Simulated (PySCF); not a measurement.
# 2-octanol: geometry, NMR shifts, electronic excitations and core binding energies

Aim: predict the NMR shifts, electronic excitations and core binding energies of 2-octanol (`CCCCCC[C@H](C)O`).

Computed with PySCF 2.14.0, with density-fitted response routines of our own, on a single molecule in the gas phase. Atoms count from 0, in the outputs and in this text.

**1. Starting geometry**

27 atoms, charge 0, multiplicity 1; geometry from: GFN2-xTB.

Bonds of the start (Å): C0–C1 1.52, C1–C2 1.53, C2–C3 1.53, C3–C4 1.53, C4–C5 1.53, C5–C6 1.54, C6–C7 1.53, C6–O8 1.41, C0–H9 1.09, C0–H10 1.09, C0–H11 1.09, C1–H12 1.09, C1–H13 1.09, C2–H14 1.09, C2–H15 1.09, C3–H16 1.09, C3–H17 1.09, C4–H18 1.09, C4–H19 1.09, C5–H20 1.09, C5–H21 1.09, C6–H22 1.10, C7–H23 1.09, C7–H24 1.09, C7–H25 1.09, O8–H26 0.96.

**2. Relaxing the molecule at PBE0-D3(BJ)/def2-SVP**

Job settings and geometry (Å):

```
{"job": {"xc": "PBE0", "basis": "def2-SVP", "d3": "d3bj", "grid": 1, "kind": "geom"}, "charge": 0, "multiplicity": 1}
C      4.437157    -0.327012     0.013526
C      3.221504     0.559293     0.254024
C      1.912571    -0.205034     0.070358
C      0.694577     0.683655     0.308227
C     -0.616545    -0.075511     0.118694
C     -1.824738     0.833228     0.327297
C     -3.168842     0.092772     0.282782
C     -3.464399    -0.485661    -1.101294
O     -4.216268     0.944135     0.704734
H      5.356623     0.237394     0.150258
H      4.425228    -0.723092    -0.999626
H      4.441727    -1.164430     0.707727
H      3.245604     1.402992    -0.439697
H      3.261190     0.964567     1.267736
H      1.886342    -1.048669     0.764278
H      1.871804    -0.610931    -0.943460
H      0.735786     1.087380     1.322451
H      0.725535     1.528271    -0.384349
H     -0.659924    -0.904188     0.828952
H     -0.639129    -0.496879    -0.888000
H     -1.744558     1.319340     1.302876
H     -1.826016     1.618796    -0.434867
H     -3.163202    -0.715278     1.022738
H     -4.472034    -0.894436    -1.116485
H     -2.764245    -1.279129    -1.343351
H     -3.391611     0.291993    -1.860697
H     -4.284029     1.673383     0.077332
```

**Question.** This job is followed by: GIAO PBE0/pcSseg-1 NMR shielding, non-relativistic, gas phase; TDDFT B3LYP/def2-SVPD, vertical, gas phase, core orbitals frozen in the response; GIAO mPW1PW91/pcSseg-1 NMR shielding, non-relativistic, gas phase; delta-SCF UKS SCAN, pcX-2 on the ionised atom, pcseg-1 elsewhere, spin-free X2C. Predict these results of the whole session: point group; rotational constants (main isotopes); ¹³C shifts against TMS (PBE0/pcSseg-1); ¹H shifts against TMS (PBE0/pcSseg-1, means over atoms taken as alike); ¹⁷O shifts against H2O (PBE0/pcSseg-1); lowest singlet (B3LYP/def2-SVPD); brightest single state of those computed; lowest triplet; vertical ionisation energy (ΔSCF); C1s binding energies, SCAN/pcX-2; O1s binding energies, SCAN/pcX-2; range of the shift of O8.

As calculated:

```
                                                              quantity                                                                                      value
                                                           point group                                                                                         C1
                                  rotational constants (main isotopes)                                                                       5.53, 0.42, 0.41 GHz
                                ¹³C shifts against TMS (PBE0/pcSseg-1)                                         69.4, 45.1, 36.6, 35.1, 30.8, 27.1, 24.8, 16.7 ppm
¹H shifts against TMS (PBE0/pcSseg-1, means over atoms taken as alike)    3.34, 1.72, 1.21, 1.18, 1.14, 1.09, 1.08, 1.08, 1.05, 1.00, 0.99, 0.98, 0.70, -0.55 ppm
                                ¹⁷O shifts against H2O (PBE0/pcSseg-1)                                                                                   80.5 ppm
                                      lowest singlet (B3LYP/def2-SVPD)                                                                6.81 eV (182 nm), f = 0.018
                              brightest single state of those computed                                                                state 6, 8.09 eV, f = 0.024
                                                        lowest triplet                                                                                    6.57 eV
                                     vertical ionisation energy (ΔSCF)                                                                                    9.59 eV
                                      C1s binding energies, SCAN/pcX-2  C6 291.88, C7 290.53, C0 290.51, C1 290.45, C4 290.41, C3 290.34, C5 290.34, C2 290.33 eV
                                      O1s binding energies, SCAN/pcX-2                                                                               O8 538.37 eV
                                              range of the shift of O8                                                                           79.4 to 80.5 ppm
```

In words: The optimisation took 3 steps and gained 0.079 eV; among the close pairs (by a distance rule), C7–H25 changed most, from 1.089 to 1.104 Å. H22 (hydrogen on an sp3 CH bonded to O) lies farthest downfield among hydrogen, at 3.34 ppm; its carbon carries O, hence the downfield position. At PBE0/pcSseg-1: The widest tensor belongs to C6: span 63 ppm, with a paramagnetic part of -132 ppm. The lowest singlet, at 6.81 eV, is HOMO→LUMO 0.79, HOMO→LUMO+1 0.15 and is weak; of the 10 states computed, the strongest absorption comes from state 6 at 8.09 eV. The lowest triplet lies 0.23 eV below the lowest singlet (triplets in Tamm-Dancoff, singlets in full TDDFT). The orbital energy would give 7.53 eV for ionisation, ΔSCF gives 9.59 eV. The dipole moment, 1.76 D, compares with 1.60 D measured (one conformer here). The C1s levels kept as sound span 1.55 eV, from C2 (sp3 CH2) up to C6 (sp3 CH bonded to O). In ppm, O8 moves most: its shift spreads over 1.0 ppm, from 79.4 (mPW1PW91/pcSseg-1) to 80.5 (PBE0/pcSseg-1). Most of that comes from the computed reference, not from the atom's own shielding.

**Sources of the measured values.**

From Muller, Mokrushina, Arlt, J. Chem. Eng. Data 57 (2012) 1231, supporting information: dipole moment (phase not stated) 1.6 D.

Timing: 5 timed runs behind this (inputs of 27 atoms) took 39 s to 6.9 min of wall time each (median 95 s), on one thread (processor not recorded). Of these: mPW1PW91/pcSseg-1 NMR shielding, 39 s; PBE0/pcSseg-1 NMR shielding, 51 s; PBE0-D3(BJ)/def2-SVP geometry optimisation, 95 s; TDDFT B3LYP/def2-SVPD, 6.9 min. This isn't a like-for-like benchmark.
